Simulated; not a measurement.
Input of a run:

The input input.yaml:

```yaml
crystal:
  lattice:
    - [4.135533, 0.0, 0.0]
    - [0.0, 4.135533, 0.0]
    - [0.0, 0.0, 4.135533]
  atoms:
    - { symbol: Yb, position: [0.0, 0.0, 0.0], spin: 2.5 }
    - { symbol: Rh, position: [0.5, 0.0, 0.5], spin: 2.1 }
    - { symbol: Rh, position: [0.5, 0.5, 0.0], spin: 2.1 }
    - { symbol: Rh, position: [0.0, 0.5, 0.5], spin: 2.1 }
    - { symbol: C, position: [0.5, 0.5, 0.5] }
hamiltonian:
  xc: pbe
  pseudopotentials: { kind: paw }
magnetization:
  spin_polarized: true
kpoints:
  mp_grid: { grid: [7, 7, 7] }
scf:
  occupations: { method: fermi_dirac, width: 0.05 }
output:
  forces: true
  stress: true
  eigenvalues: true
```

Potentials or basis: built-in PAW.

Launch:

```console
$ dft run input.yaml --threads 2 --pin off --max-ram 5120MiB --backend cpu --events-out ev --progress --plain --runs-dir out
```

Task: Estimate the site moments.

Result: Yb +0.48; Rh +0.03; C -0.00 μB.

Task: What does it give for the pressure?

Result: 3.5 GPa.

Task: What does it give for the net moment?

Result: 0.59 μB per cell.

Task: Predict the absolute moment.

Result: 0.61 μB per cell.

Caveat: spin-orbit coupling is left out, which moves the levels of the heavy elements; without U or exact exchange the f levels are misplaced, which can shift volumes; the starting moments weren't kept. The state reached can hang on the start; a lower one may exist.

Run time: the PBE single point behind this (5 atoms in its input) took 13 s on 2 threads of Intel Xeon at 2.7 GHz, with a peak memory of 0.55 GiB. The host was shared, so the time is rough. The program was a development build.
